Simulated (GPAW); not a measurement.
# SiTe2 (P-3m1) in GPAW: further runs, part 2 of 3

GPAW 26.7.0. The steps go on from the part before.

### 3 Relaxation of cell and atoms, PBEsol, target pressure 2 GPa, at which the enthalpy is minimised

Contents of run.py:

```python
from ase import Atoms
from ase.filters import FrechetCellFilter
from ase.io import write
from ase.optimize import BFGS
from ase.units import GPa
from gpaw import GPAW, PW, setup_paths

setup_paths.insert(0, '.')

atoms = Atoms(['Te', 'Te', 'Si'],
              cell=[[3.8004703723, 0.0, 0.0],
                    [-1.9002351861, 3.2913038887, 0.0],
                    [0.0, 0.0, 7.0790864]],
              scaled_positions=[[0.6666666667, 0.3333333333, 0.2265916],
                                [0.3333333333, 0.6666666667, 0.7734084],
                                [0.0, 0.0, 0.0]],
              pbc=True)

calc = GPAW(mode=PW(600),
            xc='PBEsol',
            kpts={'size': (7, 7, 4), 'gamma': True},
            occupations={'name': 'fermi-dirac', 'width': 0.05},
            nbands=17,
            convergence={'density': 1e-05, 'forces': 0.0001},
            maxiter=150,
            txt='gpaw.txt')
atoms.calc = calc
opt = BFGS(FrechetCellFilter(atoms, scalar_pressure=2 * GPa), trajectory='relax.traj', logfile='-')
done = opt.run(fmax=0.02, steps=60)
calc.write('gs.gpw')
write('result.traj', atoms)
print('Converged:', done)
print('Cell:', atoms.cell.cellpar().round(4))
print('Volume:', round(atoms.get_volume(), 4))
print(atoms.get_scaled_positions().round(5))
```

Potentials or basis: PAW data sets generated in the run's folder for this functional, pw.

Launch:

```
$ gpaw-setup -f PBEsol Si Te
$ OMP_NUM_THREADS=1 python run.py
```

gpaw.txt:

```text
__  _  _
 | _ |_)|_||  |
 |__||  | ||/\| - 26.7.0

Input parameters:
  mode=PW(ecut=600.0),
  convergence={'density': 1e-05, 'forces': 0.0001},
  kpts=MonkhorstPack(size=(7, 7, 4), gamma=True),
  maxiter=150,
  nbands=17,
  occupations=Occupations(name='fermi-dirac', width=0.05),
  xc=XC(name='PBEsol')

Diagonalizing LCAO Hamiltonian
Converting LCAO to pw mode

        Te

            Te

       Si

Atoms  # Å, Bohr magnetons
|   | symbol |         x |        y |        z |    initial magnetic moments |
|---|--------|-----------|----------|----------|-----------------------------|
| 0 |     Te |  1.900235 | 1.097101 | 1.604062 | ( 0.0000,  0.0000,  0.0000) |
| 1 |     Te | -0.000000 | 2.194203 | 5.475025 | ( 0.0000,  0.0000,  0.0000) |
| 2 |     Si |  0.000000 | 0.000000 | 0.000000 | ( 0.0000,  0.0000,  0.0000) |

Unit cell  # Å
| periodic |         x |        y |        z |  lengths |     angles |
|----------|-----------|----------|----------|----------|------------|
|      yes |  3.800470 | 0.000000 | 0.000000 | 3.800470 |  90.000000 |
|      yes | -1.900235 | 3.291304 | 0.000000 | 3.800470 |  90.000000 |
|      yes |  0.000000 | 0.000000 | 7.079086 | 7.079086 | 120.000000 |

Number of symmetries: 12
Symmetry operations  # r_c * U_cc + t_c -> r_c
|    | kind |            matrix            |
|----|------|------------------------------|
|  0 |  σ   |  1, 1, 0,  0,-1, 0,  0, 0, 1 |
|  1 |  S6  |  1, 1, 0, -1, 0, 0,  0, 0,-1 |
|  2 |  E   |  1, 0, 0,  0, 1, 0,  0, 0, 1 |
|  3 |  C2  |  1, 0, 0, -1,-1, 0,  0, 0,-1 |
|  4 |  C2  |  0, 1, 0,  1, 0, 0,  0, 0,-1 |
|  5 |  C3  |  0, 1, 0, -1,-1, 0,  0, 0, 1 |
|  6 |  S6  |  0,-1, 0,  1, 1, 0,  0, 0,-1 |
|  7 |  σ   |  0,-1, 0, -1, 0, 0,  0, 0, 1 |
|  8 |  σ   | -1, 0, 0,  1, 1, 0,  0, 0, 1 |
[... 190 lines left out ...]
No gap
No difference between direct/indirect transitions

Stress tensor  # eV/Ang^3
|         x |         y |        z |
|-----------|-----------|----------|
|  0.015250 | -0.000000 | 0.000000 |
| -0.000000 |  0.015250 | 0.000000 |
|  0.000000 |  0.000000 | 0.002754 |

Forces  # eV/Ang
|        x |        y |        z |
|----------|----------|----------|
|  0.00000 | -0.00000 |  0.00952 |  # Te   0
| -0.00000 |  0.00000 | -0.00952 |  # Te   1
|  0.00000 | -0.00000 |  0.00000 |  # Si   2
[... 7 lines left out ...]
       Si

Atoms  # Å, Bohr magnetons
|   | symbol |         x |         y |        z |    initial magnetic moments |
|---|--------|-----------|-----------|----------|-----------------------------|
| 0 |     Te |  1.892843 |  1.092833 | 1.600766 | ( 0.0000,  0.0000,  0.0000) |
| 1 |     Te | -0.000000 |  2.185666 | 5.463176 | ( 0.0000,  0.0000,  0.0000) |
| 2 |     Si | -0.000000 | -0.000000 | 0.000000 | ( 0.0000,  0.0000,  0.0000) |

Unit cell  # Å
| periodic |         x |        y |        z |  lengths |     angles |
|----------|-----------|----------|----------|----------|------------|
|      yes |  3.785685 | 0.000000 | 0.000000 | 3.785685 |  90.000000 |
|      yes | -1.892843 | 3.278500 | 0.000000 | 3.785685 |  90.000000 |
|      yes |  0.000000 | 0.000000 | 7.063942 | 7.063942 | 120.000000 |

Number of symmetries: 12
Symmetry operations  # r_c * U_cc + t_c -> r_c
|    | kind |            matrix            |
|----|------|------------------------------|
[... 638 lines left out ...]
|iter:   8| |  -12.890198c| -8.11c| -4.82 |      |
|iter:   9| |  -12.890198c| -8.58c| -5.80c|      |
|iter:  10| |  -12.890198c| -9.05c| -6.14c|-3.97 |
|iter:  11| |  -12.890198c| -9.41c| -6.49c|-4.31c|

Converged in 11 steps
Energy contributions relative to reference atoms: (reference = -377295.513867)

Energy contributions:
  Kinetic:          24.479388
  Coulomb:         -21.601059
  Zero:              0.202369
  External:          0.000000
  Xc:              -15.968206
  Entropy:          -0.005380
  Spinorbit:         0.000000
  ----------------------------
  Free energy:     -12.892888
  Extrapolated:    -12.890198
[... 751 lines left out ...]
No gap
No difference between direct/indirect transitions

Stress tensor  # eV/Ang^3
|         x |         y |        z |
|-----------|-----------|----------|
| -0.018280 |  0.000000 | 0.000000 |
|  0.000000 | -0.018280 | 0.000000 |
|  0.000000 |  0.000000 | 0.005034 |

Forces  # eV/Ang
|        x |        y |        z |
|----------|----------|----------|
|  0.00000 | -0.00000 | -0.09894 |  # Te   0
| -0.00000 |  0.00000 |  0.09894 |  # Te   1
| -0.00000 |  0.00000 |  0.00000 |  # Si   2
[... 9 lines left out ...]
Atoms  # Å, Bohr magnetons
|   | symbol |         x |        y |        z |    initial magnetic moments |
|---|--------|-----------|----------|----------|-----------------------------|
| 0 |     Te |  1.820394 | 1.051005 | 1.672404 | ( 0.0000,  0.0000,  0.0000) |
| 1 |     Te | -0.000000 | 2.102010 | 5.117738 | ( 0.0000,  0.0000,  0.0000) |
| 2 |     Si |  0.000000 | 0.000000 | 0.000000 | ( 0.0000,  0.0000,  0.0000) |

Unit cell  # Å
| periodic |         x |         y |        z |  lengths |     angles |
|----------|-----------|-----------|----------|----------|------------|
|      yes |  3.640788 | -0.000000 | 0.000000 | 3.640788 |  90.000000 |
|      yes | -1.820394 |  3.153015 | 0.000000 | 3.640788 |  90.000000 |
|      yes |  0.000000 |  0.000000 | 6.790142 | 6.790142 | 120.000000 |

Number of symmetries: 12
Symmetry operations  # r_c * U_cc + t_c -> r_c
|    | kind |            matrix            |
|----|------|------------------------------|
|  0 |  σ   |  1, 1, 0,  0,-1, 0,  0, 0, 1 |
|  1 |  S6  |  1, 1, 0, -1, 0, 0,  0, 0,-1 |
|  2 |  E   |  1, 0, 0,  0, 1, 0,  0, 0, 1 |
|  3 |  C2  |  1, 0, 0, -1,-1, 0,  0, 0,-1 |
|  4 |  C2  |  0, 1, 0,  1, 0, 0,  0, 0,-1 |
|  5 |  C3  |  0, 1, 0, -1,-1, 0,  0, 0, 1 |
|  6 |  S6  |  0,-1, 0,  1, 1, 0,  0, 0,-1 |
|  7 |  σ   |  0,-1, 0, -1, 0, 0,  0, 0, 1 |
|  8 |  σ   | -1, 0, 0,  1, 1, 0,  0, 0, 1 |
[... 212 lines left out ...]
       Si

Atoms  # Å, Bohr magnetons
|   | symbol |         x |         y |        z |    initial magnetic moments |
|---|--------|-----------|-----------|----------|-----------------------------|
| 0 |     Te |  1.830277 |  1.056711 | 1.670314 | ( 0.0000,  0.0000,  0.0000) |
| 1 |     Te | -0.000000 |  2.113422 | 4.681911 | ( 0.0000,  0.0000,  0.0000) |
| 2 |     Si | -0.000000 | -0.000000 | 0.000000 | ( 0.0000,  0.0000,  0.0000) |

Unit cell  # Å
| periodic |         x |         y |         z |  lengths |     angles |
|----------|-----------|-----------|-----------|----------|------------|
|      yes |  3.660554 | -0.000000 |  0.000000 | 3.660554 |  90.000000 |
|      yes | -1.830277 |  3.170132 | -0.000000 | 3.660554 |  90.000000 |
|      yes |  0.000000 |  0.000000 |  6.352226 | 6.352226 | 120.000000 |
[... 208 lines left out ...]
Stress tensor  # eV/Ang^3
|         x |         y |         z |
|-----------|-----------|-----------|
| -0.018826 |  0.000000 |  0.000000 |
|  0.000000 | -0.018826 |  0.000000 |
|  0.000000 |  0.000000 | -0.008101 |

Forces  # eV/Ang
|        x |       y |        z |
|----------|---------|----------|
| -0.00000 | 0.00000 | -0.20409 |  # Te   0
|  0.00000 | 0.00000 |  0.20409 |  # Te   1
|  0.00000 | 0.00000 |  0.00000 |  # Si   2

Interpolating wave functions to new cell
[... 5 lines left out ...]
       Si

Atoms  # Å, Bohr magnetons
|   | symbol |         x |         y |         z |    initial magnetic moments |
|---|--------|-----------|-----------|-----------|-----------------------------|
| 0 |     Te |  1.842203 |  1.063596 |  1.649989 | ( 0.0000,  0.0000,  0.0000) |
| 1 |     Te | -0.000000 |  2.127193 |  4.769847 | ( 0.0000,  0.0000,  0.0000) |
| 2 |     Si |  0.000000 | -0.000000 | -0.000000 | ( 0.0000,  0.0000,  0.0000) |

Unit cell  # Å
| periodic |         x |         y |         z |  lengths |     angles |
|----------|-----------|-----------|-----------|----------|------------|
|      yes |  3.684406 | -0.000000 |  0.000000 | 3.684406 |  90.000000 |
|      yes | -1.842203 |  3.190789 | -0.000000 | 3.684406 |  90.000000 |
|      yes |  0.000000 |  0.000000 |  6.419836 | 6.419836 | 120.000000 |
[... 227 lines left out ...]
       Si

Atoms  # Å, Bohr magnetons
|   | symbol |         x |         y |         z |    initial magnetic moments |
|---|--------|-----------|-----------|-----------|-----------------------------|
| 0 |     Te |  1.846013 |  1.065796 |  1.642962 | ( 0.0000,  0.0000,  0.0000) |
| 1 |     Te | -0.000000 |  2.131593 |  4.718088 | ( 0.0000,  0.0000,  0.0000) |
| 2 |     Si |  0.000000 | -0.000000 | -0.000000 | ( 0.0000,  0.0000,  0.0000) |

Unit cell  # Å
| periodic |         x |         y |         z |  lengths |     angles |
|----------|-----------|-----------|-----------|----------|------------|
|      yes |  3.692027 | -0.000000 |  0.000000 | 3.692027 |  90.000000 |
|      yes | -1.846013 |  3.197389 | -0.000000 | 3.692027 |  90.000000 |
|      yes |  0.000000 |  0.000000 |  6.361049 | 6.361049 | 120.000000 |
[... 214 lines left out ...]
Forces  # eV/Ang
|        x |        y |        z |
|----------|----------|----------|
| -0.00000 |  0.00000 | -0.00406 |  # Te   0
|  0.00000 | -0.00000 |  0.00406 |  # Te   1
|  0.00000 | -0.00000 |  0.00000 |  # Si   2

# Writing to gs.gpw (mode='')
```

Wall time 1.9 min (1 thread of AMD EPYC 9R45 (Zen 5), shared host); peak memory 0.32 GiB.

What came out:

- Free energy: -12.8818 eV
- Relaxed volume: 25.03 Å³/atom
- Relaxed cell: a = 3.692 Å, b = 3.692 Å, c = 6.361 Å, α = 90.00°, β = 90.00°, γ = 120.00°
- Space group after relaxing (to 0.05 Å): P-3m1 (No. 164)
- Energy change on relaxing (the enthalpy is what falls): +1.8 meV/atom
- Ionic steps: 11
- Pressure after relaxing: 1.9 GPa
- Largest force after relaxing: 0.004 eV/Å
- Band gap on the k mesh: none (metal or under the smearing width)

Forces in eV/Å, atoms in the order of the input:
```
Te   0.000  0.000 -0.004
Te   0.000  0.000  0.004
Si   0.000  0.000  0.000
```

The path:
```tsv
step	energy change (eV)	largest force (eV/Å)	pressure (GPa)	volume (Å³)
1	0.0000	0.0095	-1.78	88.55
2	-0.0097	0.0734	-1.26	87.67
3	-0.0026	0.4450	2.40	82.32
4	-0.0081	0.3697	2.13	82.39
5	-0.0117	0.0703	1.56	81.59
6	-0.0072	0.0357	1.56	80.97
7	0.0120	0.0989	1.68	78.53
8	0.0144	0.1228	1.71	77.95
9	0.0325	0.2041	2.44	73.71
10	0.0017	0.0373	1.76	75.47
11	0.0054	0.0041	1.91	75.09
```

Final structure:
```
Te Si
1.0
     3.69203    0.00000    0.00000
    -1.84601    3.19739    0.00000
     0.00000    0.00000    6.36105
Te Si
2 1
Direct
  0.66667 0.33333 0.25828
  0.33333 0.66667 0.74172
  0.00000 0.00000 0.00000
```

Caveat: the real-space grid changes only in steps as the cell moves; the volume moved by over 15 % at a fixed basis, so the end points are rough; this functional lacks dispersion, which binds the layers, so the pressure and a relaxed spacing across them are unreliable.

(Continued in part 3 of 3.)
